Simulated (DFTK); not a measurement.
HfB under changes of volume

One of the cells (12.326 Å³/atom); the others are scaled copies at fixed shape and fractional positions:

```xyz
2
Lattice="0.0000 2.3100 2.3100 2.3100 0.0000 2.3100 2.3100 2.3100 0.0000" Properties=species:S:1:pos:R:3 pbc="T T T"
Hf    2.3100    2.3100    2.3100
B     0.0000    0.0000    0.0000
```

* Program: DFTK 0.8.2
* Functional: PBE
* Potentials or basis: dojo.nc.sr.pbe.v0_4_1.standard.upf (PBE)
* Cutoff: 1034 eV
* k mesh: 10 × 10 × 10
* Occupations: fermi-dirac, width 0.05 eV
* Spin: no spin polarisation

```tsv
volume (Å³/atom)	energy over the lowest point (meV/atom)	pressure (GPa)
11.587	?	?
11.833	217.80	42.9
12.080	156.94	36.5
12.326	105.51	30.7
12.573	62.68	25.3
12.819	27.74	20.4
13.066	0.00	15.9
```

What does the run at 11.587 Å³/atom give?

Energy over the lowest point 288.98 meV/atom; pressure 49.9 GPa.

Worked out: A Birch-Murnaghan fit of order 3 (a polynomial in V^(-2/3)) to the other rows has no minimum within the range. It gives 288.64 meV/atom at 11.587 Å³/atom, against the run's 288.98, and -dE/dV = 49.6 GPa, against 49.9.

Energies are extrapolated to zero smearing.

Caveats: the minimum lies near or beyond the end of the volumes run.

Time and hardware: 7 timed runs behind this (PBE single point; inputs of 2 atoms) took 28 to 37 s of wall time each (median 34 s), on one thread of Intel Xeon Platinum 8488C (Sapphire Rapids). Launch command: `julia --threads=1 run.jl`. The hosts were shared with other jobs, which can slow a run.
